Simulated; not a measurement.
# NiSe2: one candidate of a structure search, part 2 of 2

Where does this trial cell of NiSe2 go when cell and atoms are let free?

DFT PBE, scalar-relativistic, plane waves, PAW. Earlier steps stand in the parts before.

### 4 Relaxation on the finer mesh

The end of the coarse run is made exact in the group found at a tolerance of 0.06 Å and reduced to its primitive cell. The moments had died out, so spin is switched off.

Input file input.yaml:

```yaml
crystal:
  lattice:
    - [2.9416760013, 0.0, 0.0]
    - [0.0, 3.2737699321, 0.0]
    - [0.0, 0.0, 5.7748009099]
  atoms:
    - { symbol: Ni, position: [0.0, 0.5, 0.5] }
    - { symbol: Se, position: [0.5, 0.0, 0.7517046405] }
    - { symbol: Se, position: [0.5, 0.0, 0.2482953595] }
basis:
  ecutwfc: 420
kpoints:
  mp_grid: { grid: [16, 14, 8] }
hamiltonian:
  xc: pbe
scf:
  occupations: { method: gaussian, width: 0.1 }
output:
  forces: true
  stress: true
  eigenvalues: true
  write_density: true
  write_potential: true
  elf: true
  volumetric_format: npy
relax:
  adjacent_minimum: "off"
  f_tol: 0.01
  max_steps: 80
  cell: { stress_tol: 0.05 }
```

Launch:

```bash
$ dft run input.yaml --threads 1 --pin off --max-ram 2560MiB --backend cpu --events-out ev --progress --plain --runs-dir out
```

What it wrote:

```text
Warning: RAYON_NUM_THREADS=1 ignored (pool sized by the plan → 1); use --threads N
Engine: dft, x86_64-unknown-linux-gnu
Pseudopotentials: kind: paw
Pseudopotential: Ni, paw, valence charge 18, recommended cutoff 420 eV (normal), Ni.paw
Pseudopotential: Se, paw, valence charge 16, recommended cutoff 420 eV (normal), Se.paw
Functional definition: PBE
  parameter kappa = 0.804
  parameter beta = 0.06672455060314922
  exchange = pbe_x(kappa = kappa, mu = beta*pi^2/3)
  correlation = pbe_c(beta = beta)
Crystal: 3 atoms, lattice volume = 55.613 Å³
Basis set: ecut = 420 eV, 1081 PW (Γ), exchange–correlation on 40×48×80 points (8 copies of the dense FFT grid, shifted against one another)
Bands: 30, of which v1, the nominal top of the filled ones, is band 25 counted from 1 (24 counted from 0)
Symmetry: 8 space group operations
Space group: Pmmm (ITA 47), of the structure as read, at distance tolerance 3.8e-5 Å
k-points: 360 of 1792
Non-local potential: Ni, projectors of the file, l = 0: 3, l = 1: 2, l = 2: 3, l = 3: 1
Non-local potential: Se, projectors of the file, l = 0: 2, l = 1: 2, l = 2: 3, l = 3: 1
PAW form: soft (Blöchl's): semilocal exchange-correlation on the pseudo side does not see the compensation charge
PAW one-centre angular grid: Ni, 590 points (default); XC on 64 Gauss nodes
PAW one-centre angular grid: Se, 590 points (default); XC on 64 Gauss nodes
Initial density: superposition of atomic densities (neutral atoms: chi_scale 0, normalization atom), corrected by the library's trained network
Initial wavefunctions: pseudopotential atomic-orbital guess
Functional: x = pbe(κ = 0.804, μ = 0.2195149727645171), c = pbe(β = 0.06672455060314922)
SCF iter   1: F=—  HF=-16777.405600 eV  |F-HF|=—  |Δ(HF+E_count)|=         —  Δρ=6.01e-3  dr2=9.36e-3  ethr=1.77e-3  ⟨swp⟩=5.1  Hψ=39417  notcnv=0
preconditioner: auto → LDOS  [metal: Δε(μ)=0.001 eV  Ē_g=8.721 eV  σ=0.100 eV  W_gap=0.00  n_scr=16 (ndim 8)  ℏωp=23.4 eV  f_vac=0.069  D(μ)=2.21/eV (n_scr^D=16)  β→1.0]
SCF iter   2: F=—  HF=-16777.404753 eV  |F-HF|=—  |Δ(HF+E_count)|=   8.47e-4  Δρ=2.55e-3  dr2=8.19e-4  ethr=1.87e-5  ⟨swp⟩=2.0  Hψ=21807  notcnv=0  defer=15
SCF iter   3: F=—  HF=-16777.404384 eV  |F-HF|=—  |Δ(HF+E_count)|=   3.69e-4  Δρ=5.22e-4  dr2=9.71e-5  ethr=1.64e-6  ⟨swp⟩=2.0  Hψ=19521  notcnv=0  defer=15
SCF iter   4: F=—  HF=-16777.404331 eV  |F-HF|=—  |Δ(HF+E_count)|=   5.33e-5  Δρ=1.94e-4  dr2=1.46e-5  ethr=1.94e-7  ⟨swp⟩=2.0  Hψ=13152  notcnv=0  defer=15
SCF iter   5: F=—  HF=-16777.404330 eV  |F-HF|=—  |Δ(HF+E_count)|=   7.40e-7  Δρ=3.19e-5  dr2=5.69e-7  ethr=2.91e-8  ⟨swp⟩=1.9  Hψ=11504  notcnv=0  defer=15
SCF iter   6: F=—  HF=-16777.404330 eV  |F-HF|=—  |Δ(HF+E_count)|=   1.83e-7  Δρ=2.41e-5  dr2=1.86e-7  ethr=2.00e-10  ⟨swp⟩=10.4  Hψ=82859  notcnv=0
SCF iter   7: F=-16777.404330 eV  HF=-16777.404330 eV  |F-HF|=2.60e-9  |Δ(HF+E_count)|=   2.28e-8  Δρ=1.90e-6  dr2=2.10e-9  ethr=2.00e-10  ⟨swp⟩=8.4  Hψ=71102  notcnv=0
SCF 1 converged in 7 iterations: F = -16777.404330 eV  dr2 = 2.10e-9
relax step   1: F+E_penalty+E_count = -16777.40433006 eV  Δ(F+E_penalty+E_count) = +0.000e0 eV  max|allowed force component| = 6.517e-2 eV/Å  Δτ_max = 0.0000 Å  P = +0.188 GPa  Ω = 55.613 Å³  (7 SCF iters, dr2 threshold 1.00e-7 eV, accepted)
Crystal: 3 atoms, lattice volume = 56.202 Å³
Basis set: ecut = 420 eV, 1093 PW (Γ), exchange–correlation on 40×48×80 points (8 copies of the dense FFT grid, shifted against one another)
Initial density: handed on by an earlier stage of this run
Initial wavefunctions: those handed on with the density
iter 1 solved again at ethr=1.47e-4 eV; its pass at ethr=3.10e-3 eV (dr2=7.37e-2 eV) is discarded
SCF iter   1: F=—  HF=-16777.422120 eV  |F-HF|=—  |Δ(HF+E_count)|=         —  Δρ=1.06e-2  dr2=7.32e-2  ethr=1.47e-4  ⟨swp⟩=1.0  Hψ=53302  notcnv=0
preconditioner: auto → LDOS  [metal: Δε(μ)=0.002 eV  Ē_g=8.684 eV  σ=0.100 eV  W_gap=0.01  n_scr=16 (ndim 8)  ℏωp=23.2 eV  f_vac=0.078  D(μ)=2.28/eV (n_scr^D=16)  β→1.0]
SCF iter   2: F=—  HF=-16777.416651 eV  |F-HF|=—  |Δ(HF+E_count)|=   5.47e-3  Δρ=2.95e-3  dr2=5.70e-3  ethr=1.46e-4  ⟨swp⟩=2.0  Hψ=15348  notcnv=0
SCF iter   3: F=—  HF=-16777.416208 eV  |F-HF|=—  |Δ(HF+E_count)|=   4.44e-4  Δρ=1.05e-3  dr2=2.08e-3  ethr=1.14e-5  ⟨swp⟩=2.2  Hψ=18705  notcnv=0
SCF iter   4: F=—  HF=-16777.415922 eV  |F-HF|=—  |Δ(HF+E_count)|=   2.85e-4  Δρ=1.14e-3  dr2=5.95e-4  ethr=4.16e-6  ⟨swp⟩=2.0  Hψ=13705  notcnv=0
SCF iter   5: F=—  HF=-16777.415881 eV  |F-HF|=—  |Δ(HF+E_count)|=   4.14e-5  Δρ=1.36e-4  dr2=3.67e-6  ethr=1.19e-6  ⟨swp⟩=2.0  Hψ=11971  notcnv=0
SCF iter   6: F=—  HF=-16777.415816 eV  |F-HF|=—  |Δ(HF+E_count)|=   6.53e-5  Δρ=3.60e-5  dr2=1.52e-7  ethr=6.00e-10  ⟨swp⟩=8.3  Hψ=89965  notcnv=0
SCF iter   7: F=-16777.415816 eV  HF=-16777.415816 eV  |F-HF|=2.05e-8  |Δ(HF+E_count)|=   6.78e-7  Δρ=8.64e-6  dr2=1.94e-8  ethr=3.03e-10  ⟨swp⟩=6.5  Hψ=71722  notcnv=0
SCF 2 converged in 7 iterations: F = -16777.415816 eV  dr2 = 1.94e-8
relax step   2: F+E_penalty+E_count = -16777.41581640 eV  Δ(F+E_penalty+E_count) = -1.149e-2 eV  max|allowed force component| = 4.515e-2 eV/Å  Δτ_max = 0.0184 Å  P = -0.259 GPa  Ω = 56.202 Å³  energy of the carried Pulay correction = -9.522e-5 eV  (7 SCF iters, dr2 threshold 3.00e-7 eV, accepted)
Crystal: 3 atoms, lattice volume = 55.822 Å³
Basis set: ecut = 420 eV, 1103 PW (Γ), exchange–correlation on 40×48×80 points (8 copies of the dense FFT grid, shifted against one another)
iter 1 solved again at ethr=3.54e-5 eV; its pass at ethr=3.10e-3 eV (dr2=1.77e-2 eV) is discarded
SCF iter   1: F=—  HF=-16777.460308 eV  |F-HF|=—  |Δ(HF+E_count)|=         —  Δρ=6.90e-3  dr2=1.77e-2  ethr=3.54e-5  ⟨swp⟩=2.1  Hψ=71955  notcnv=0
preconditioner: auto → LDOS  [metal: Δε(μ)=0.004 eV  Ē_g=8.789 eV  σ=0.100 eV  W_gap=0.02  n_scr=16 (ndim 8)  ℏωp=23.3 eV  f_vac=0.082  D(μ)=2.46/eV (n_scr^D=20)  β→1.0]
SCF iter   2: F=—  HF=-16777.455690 eV  |F-HF|=—  |Δ(HF+E_count)|=   4.62e-3  Δρ=3.20e-3  dr2=3.45e-3  ethr=3.53e-5  ⟨swp⟩=2.0  Hψ=16415  notcnv=0
SCF iter   3: F=—  HF=-16777.454551 eV  |F-HF|=—  |Δ(HF+E_count)|=   1.14e-3  Δρ=6.69e-4  dr2=1.56e-4  ethr=6.90e-6  ⟨swp⟩=2.0  Hψ=14750  notcnv=0
SCF iter   4: F=—  HF=-16777.454533 eV  |F-HF|=—  |Δ(HF+E_count)|=   1.80e-5  Δρ=2.25e-4  dr2=1.67e-5  ethr=3.13e-7  ⟨swp⟩=2.2  Hψ=15002  notcnv=0
SCF iter   5: F=—  HF=-16777.454534 eV  |F-HF|=—  |Δ(HF+E_count)|=   7.98e-7  Δρ=1.25e-4  dr2=5.80e-6  ethr=3.34e-8  ⟨swp⟩=2.6  Hψ=21686  notcnv=0
SCF iter   6: F=—  HF=-16777.454533 eV  |F-HF|=—  |Δ(HF+E_count)|=   5.60e-7  Δρ=8.55e-5  dr2=2.59e-6  ethr=1.16e-8  ⟨swp⟩=1.9  Hψ=12105  notcnv=0
SCF iter   7: F=—  HF=-16777.454533 eV  |F-HF|=—  |Δ(HF+E_count)|=   1.78e-7  Δρ=3.79e-5  dr2=5.62e-7  ethr=5.19e-9  ⟨swp⟩=1.4  Hψ=10993  notcnv=0
SCF iter   8: F=-16777.454533 eV  HF=-16777.454533 eV  |F-HF|=1.43e-8  |Δ(HF+E_count)|=   4.67e-8  Δρ=5.10e-6  dr2=1.18e-8  ethr=6.00e-10  ⟨swp⟩=10.4  Hψ=90935  notcnv=0
the search or the solves at the SCF's close seem to have found levels that the self-consistency loop had missed (the run counts 2). By its estimate they hold under 1e-12 electrons; where the run keeps them, the occupations were computed again with them
SCF 3 converged in 8 iterations: F = -16777.454533 eV  dr2 = 1.18e-8
relax step   3: F+E_penalty+E_count = -16777.45453292 eV  Δ(F+E_penalty+E_count) = -3.872e-2 eV  max|allowed force component| = 8.268e-3 eV/Å  Δτ_max = 0.0077 Å  P = +0.414 GPa  Ω = 55.822 Å³  energy of the carried Pulay correction = -3.390e-5 eV  (8 SCF iters, dr2 threshold 3.00e-7 eV, accepted)
[... 12 lines left out ...]
relax step   4: F+E_penalty+E_count = -16777.44934213 eV  Δ(F+E_penalty+E_count) = +5.191e-3 eV  max|allowed force component| = 1.068e-1 eV/Å  Δτ_max = 0.0039 Å  P = +0.372 GPa  Ω = 56.175 Å³  energy of the carried Pulay correction = -9.082e-5 eV  (7 SCF iters, dr2 threshold 3.00e-7 eV, rejected (line search))
[... 14 lines left out ...]
relax step   5: F+E_penalty+E_count = -16777.46150091 eV  Δ(F+E_penalty+E_count) = -6.968e-3 eV  max|allowed force component| = 7.566e-3 eV/Å  Δτ_max = 0.0086 Å  P = -0.036 GPa  Ω = 56.288 Å³  energy of the carried Pulay correction = -1.091e-4 eV  (10 SCF iters, accepted)
[... 12 lines left out ...]
relax step   6: F+E_penalty+E_count = -16777.46181557 eV  Δ(F+E_penalty+E_count) = -3.147e-4 eV  max|allowed force component| = 1.021e-2 eV/Å  Δτ_max = 0.0042 Å  P = +0.105 GPa  Ω = 56.293 Å³  energy of the carried Pulay correction = -1.099e-4 eV  (7 SCF iters, dr2 threshold 8.10e-8 eV, accepted)
[... 9 lines left out ...]
relax step   7: F+E_penalty+E_count = -16777.46183212 eV  Δ(F+E_penalty+E_count) = -1.655e-5 eV  max|allowed force component| = 2.462e-4 eV/Å  Δτ_max = 0.0007 Å  P = +0.005 GPa  Ω = 56.342 Å³  energy of the carried Pulay correction = -1.177e-4 eV  (5 SCF iters, dr2 threshold 3.23e-8 eV, accepted)
[... 14 lines left out ...]
relax step   8: F+E_penalty+E_count = -16777.46249181 eV  Δ(F+E_penalty+E_count) = -6.597e-4 eV  max|allowed force component| = 4.382e-4 eV/Å  Δτ_max = 0.0000 Å  P = +0.058 GPa  Ω = 56.342 Å³  stress off target by 1.42e-1 GPa  SCF on the basis re-selected at this cell (its energy is not comparable with the rows above)  (9 SCF iters)
[... 11 lines left out ...]
relax step   9: F+E_penalty+E_count = -16777.46254676 eV  Δ(F+E_penalty+E_count) = -5.495e-5 eV  max|allowed force component| = 9.967e-4 eV/Å  Δτ_max = 0.0016 Å  P = +0.005 GPa  Ω = 56.420 Å³  energy of the carried Pulay correction = -1.232e-5 eV  (6 SCF iters, dr2 threshold 5.03e-8 eV, accepted)
iter 1 solved again at ethr=5.60e-8 eV; its pass at ethr=3.10e-3 eV (dr2=2.80e-5 eV) is discarded
SCF iter   1: F=—  HF=-16777.462482 eV  |F-HF|=—  |Δ(HF+E_count)|=         —  Δρ=8.43e-5  dr2=9.18e-8  ethr=5.60e-8  ⟨swp⟩=3.7  Hψ=71927  notcnv=0
preconditioner: auto → LDOS  [metal: Δε(μ)=0.005 eV  Ē_g=8.782 eV  σ=0.100 eV  W_gap=0.03  n_scr=16 (ndim 8)  ℏωp=23.2 eV  f_vac=0.088  D(μ)=2.65/eV (n_scr^D=20)  β→1.0]
SCF iter   2: F=—  HF=-16777.462560 eV  |F-HF|=—  |Δ(HF+E_count)|=   7.79e-5  Δρ=1.25e-5  dr2=6.40e-8  ethr=1.84e-10  ⟨swp⟩=2.0  Hψ=19031  notcnv=0
SCF iter   3: F=—  HF=-16777.462560 eV  |F-HF|=—  |Δ(HF+E_count)|=   7.89e-9  Δρ=5.45e-6  dr2=8.65e-9  ethr=1.28e-10  ⟨swp⟩=2.0  Hψ=13258  notcnv=0
SCF iter   4: F=—  HF=-16777.462560 eV  |F-HF|=—  |Δ(HF+E_count)|=   2.64e-9  Δρ=1.86e-6  dr2=1.40e-9  ethr=1.73e-11  ⟨swp⟩=2.0  Hψ=19513  notcnv=0
SCF iter   5: F=—  HF=-16777.462560 eV  |F-HF|=—  |Δ(HF+E_count)|=  1.49e-10  Δρ=1.35e-6  dr2=6.59e-10  ethr=2.80e-12  ⟨swp⟩=1.9  Hψ=12115  notcnv=0
SCF iter   6: F=—  HF=-16777.462560 eV  |F-HF|=—  |Δ(HF+E_count)|=  7.28e-11  Δρ=3.84e-7  dr2=5.66e-11  ethr=1.32e-12  ⟨swp⟩=1.9  Hψ=11614  notcnv=0
SCF iter   7: F=-16777.462560 eV  HF=-16777.462560 eV  |F-HF|=7.28e-12  |Δ(HF+E_count)|=    0.00e0  Δρ=6.91e-8  dr2=2.12e-12  ethr=1.00e-12  ⟨swp⟩=5.5  Hψ=49879  notcnv=0
SCF 10 converged in 7 iterations: F = -16777.462560 eV  dr2 = 2.12e-12
relax step  10: F+E_penalty+E_count = -16777.46255979 eV  Δ(F+E_penalty+E_count) = -1.303e-5 eV  max|allowed force component| = 9.579e-4 eV/Å  Δτ_max = 0.0000 Å  P = +0.004 GPa  Ω = 56.420 Å³  stress off target by 2.93e-2 GPa  SCF on the basis re-selected at this cell (its energy is not comparable with the rows above)  (7 SCF iters)
basis re-selected at this cell: Δ(F+E_penalty+E_count) = -1.303e-5 eV, ΔP = -0.001 GPa vs the last step (what re-selecting the basis moved, of the pressure what is left beyond the Pulay correction that the steps carried, after the strain that the cell walked since its last selection, with what the two solves' SCF thresholds leave and, on support functions, any second-order correction that the steps lacked; it is no measure of the basis error at this ecutwfc). This SCF's stress stands 2.93e-2 GPa from its target on what of the cell is left free (relax.cell.stress_tol is 5.00e-2 GPa) and its largest allowed force component is 9.58e-4 eV/Å (relax.f_tol is 1.00e-2 eV/Å): within both
SCF converged after 7 iterations
Free energy (F): -16777.462560 eV
Harris-Foulkes:  -16777.462560 eV  (|F-HF|=7.28e-12)
Internal energy: -16777.449295 eV  (E = F + TS)
E sigma→0 (E₀):  -16777.455927 eV
Entropy (-TS):   -0.013265 eV (-4.422 meV/atom)
Fermi energy:    11.505027 eV
--- Per-component energies (eV) ---
  E_band       = -1089.799579
  E_kinetic    = 517.745023
  E_local      = -9767.990371  (includes V_loc(G=0)·N_el)
  E_nonlocal   = -543.208276
  E_hartree    = 4555.971916
  E_xc         = -291.219115
  E_vxc        = -303.071184  (∫ρ·V_xc dr)
  E_paw        = -5461.858040  (= ΣΔE_a)
  E_vpaw       = -105.217797  (= ΣTr[D̂ρ^β])
  E_aug_tail   = -0.000679  (compensation charges beyond the density's cutoff)
  E_ewald      = -5786.889753
  E_smearing   = -0.013265  (= −TS)
  E_closure    = 0.000000  (closes the sum)
  Σ components = -16777.462560   (vs F -16777.462560, Δ=0.00e0)
--- Forces (eV/Å), atoms counted from 1 ---
  atom   1  Ni    -0.00000000    -0.00000000     0.00000000
  atom   2  Se    -0.00000000    -0.00000000    -0.00095788
  atom   3  Se     0.00000000     0.00000000     0.00095788
  max |Σ_I F_I| component: 5.05e-29 eV/Å
--- Stress (GPa, compression-positive) ---
        0.000113      -0.000000      -0.000000
       -0.000000      -0.016964      -0.000000
       -0.000000      -0.000000       0.029340
  P = ⅓ Tr σ = 0.0042 GPa (0.042 kbar)
--- Band table (eV; the first three rows and the last of 360) ---
  k-point 0: bands = ["-91.5873", "-52.0317", "-52.0220", "-51.9649", "-37.1443", "-37.1431", "-37.1060", "-37.1059", "-37.0977", "-37.0963", "-37.0519", "-37.0487", "-37.0472", "-37.0467", "-4.3749", "-3.0502", "4.2881", "8.6728", "8.8401", "9.6726", "9.9154", "9.9210", "10.2435", "10.3685", "12.5655", "13.5619", "14.8996", "15.0005", "17.7172", "18.2652"]
  k-point 1: bands = ["-91.5873", "-52.0317", "-52.0220", "-51.9649", "-37.1443", "-37.1431", "-37.1060", "-37.1059", "-37.0976", "-37.0964", "-37.0517", "-37.0486", "-37.0473", "-37.0469", "-4.3435", "-3.1057", "4.4372", "8.6612", "8.8383", "9.4799", "9.9198", "9.9494", "10.2036", "10.2435", "12.5198", "13.5890", "14.8620", "15.2588", "17.6058", "18.5101"]
  k-point 2: bands = ["-91.5873", "-52.0317", "-52.0220", "-51.9649", "-37.1442", "-37.1432", "-37.1060", "-37.1059", "-37.0975", "-37.0965", "-37.0512", "-37.0485", "-37.0474", "-37.0474", "-4.2556", "-3.2503", "4.8543", "8.6348", "8.7418", "8.8894", "9.9169", "10.0332", "10.0667", "10.2435", "12.4077", "13.6614", "14.7644", "15.7551", "17.3437", "19.2459"]
  k-point 359: bands = ["-91.5844", "-52.0280", "-52.0238", "-52.0016", "-37.1162", "-37.1161", "-37.1093", "-37.1091", "-37.1060", "-37.1057", "-37.0485", "-37.0483", "-37.0453", "-37.0444", "-0.4844", "0.0014", "5.4238", "5.4879", "6.7734", "7.1954", "8.1330", "9.7423", "10.5435", "10.5703", "10.6777", "11.2083", "12.5459", "13.7517", "14.2904", "16.4233"]
--- Relaxed structure (8 steps of the walk, 7 accepted, 2 SCFs on fresh bases) ---
  F+E_penalty+E_count = -16777.46255979 eV   max|allowed force component| = 9.579e-4 eV/Å   (the final SCF, on the basis selected at the relaxed cell)
  cell:  # Å, volume = 56.4202 Å³
    - [2.7567602078436932, 1.046400094784481e-32, 5.9370218143800335e-33]
    - [1.1645310923902339e-32, 3.2264969546207, 1.5261131554265546e-17]
    - [1.1654960968042204e-32, 2.692003354345192e-17, 6.343136787949445]
  atoms:
    - { symbol: Ni, position: [3.4211388289180104e-49, 0.49999999999999994, 0.5] }
    - { symbol: Se, position: [0.5, -4.1314763535335083e-19, 0.7474853815854421] }
    - { symbol: Se, position: [0.5, 4.1314763535335006e-19, 0.2525146184145578] }
```

Run time: 12 min. Hardware: 1 thread of AMD EPYC (Zen 3), shared host; peak memory 0.74 GiB.

Step by step:

```
step  energy from step 1 (eV/cell)  largest force component (eV/Å)  pressure (GPa)  volume (Å³)
   1                        0.0000                          0.0652            0.19        55.61
   2                       -0.0115                          0.0452           -0.26        56.20
   3                       -0.0502                          0.0083            0.41        55.82
   4                       -0.0450                          0.1068            0.37        56.17
   5                       -0.0572                          0.0076           -0.04        56.29
   6                       -0.0575                          0.0102            0.11        56.29
   7                       -0.0575                          0.0002            0.01        56.34
   8                       -0.0582                          0.0004            0.06        56.34
   9                       -0.0582                          0.0010            0.00        56.42
  10                       -0.0582                          0.0010            0.00        56.42
```

Step 1 is the start. Steps 8, 10 each repeat the geometry before them on a plane-wave basis chosen anew, so the energy can jump there without any move. Step 4 was tried and not accepted.

|  | before | after | change |
| --- | --- | --- | --- |
| a (Å) | 2.942 | 2.757 | -6.3 % |
| b (Å) | 3.274 | 3.226 | -1.4 % |
| c (Å) | 5.775 | 6.343 | +9.8 % |
| volume (Å³/atom) | 18.54 | 18.81 | +1.5 % |
| shortest distance (Å) | 2.637 | 2.639 | +0.1 % |
| space group (0.01 Å) | Pmmm | Pmmm | same |

The run keeps the 8 symmetry operations of the start, so it could not have lowered the symmetry.

Density in a lattice plane of the grid's cell (edges 2.76 and 6.34 Å, at 0.000 of the third edge), which holds Se.

Ten even steps from ' ' (0.04 e/Å³) to '@' (45.25 e/Å³):
```
                    
                    
                    
        ::==::      
      ..++@@++..    
        ::==::      
                    
                    
                    
                    
                    
                    
                    
        ::==::      
      ..++@@++..    
        ::==::      
                    
                    
                    
                    
```
Columns run along the first of these edges and rows up along the second, over one cell in 10 and 20 even steps from the bottom left corner. Atoms in the plane (fractional): Se at (0.50, 0.75), Se at (0.50, 0.25).

ELF in the same plane.

Ten even steps from '0' (0.04) to '9' (0.82):
```
0124666421
1368999863
2589999985
3688656886
3687313786
3588535885
2478888874
1257787752
1123444321
0111111111
1123444321
1257787752
2478888874
3588535885
3687313786
3688656886
2589999985
1368999863
0124666421
0001121100
```
Columns run along the first of these edges and rows up along the second, over one cell in 10 and 20 even steps from the bottom left corner. Atoms in the plane (fractional): Se at (0.50, 0.75), Se at (0.50, 0.25).

Both are smooth fields of the valence electrons: close to the nuclei they are not physical.

Maxima of ELF outside the ion cores: 0.85 in the shell around Se, 0.8 Å from Se.

### 5 Outcome

The summary covers parts 1 to 2. Changes of volume or cell count from the first structure of part 1.

| quantity | value |
| --- | --- |
| symmetry at the end (tolerance 0.05 Å) | space group Pmmm (No. 47) |
| conventional cell | a = 2.757 Å, b = 3.226 Å, c = 6.343 Å, α = 90.00°, β = 90.00°, γ = 90.00° |
| volume | 18.81 Å³/atom |
| energy over the elements | +0.14 eV/atom |
| gap on the mesh | none (metal) |

In words: The space group Pmmm (No. 47) is kept, and the volume per atom grows by 15.8 % from the first guess. With a positive formation energy it can't be a ground state. No finished test with a distortion of lower symmetry is shown, so the end may be a saddle point. A spin-polarised run here lost its starting moments, which speaks against magnetism, though one start doesn't rule it out. Other magnetic orders were not searched.
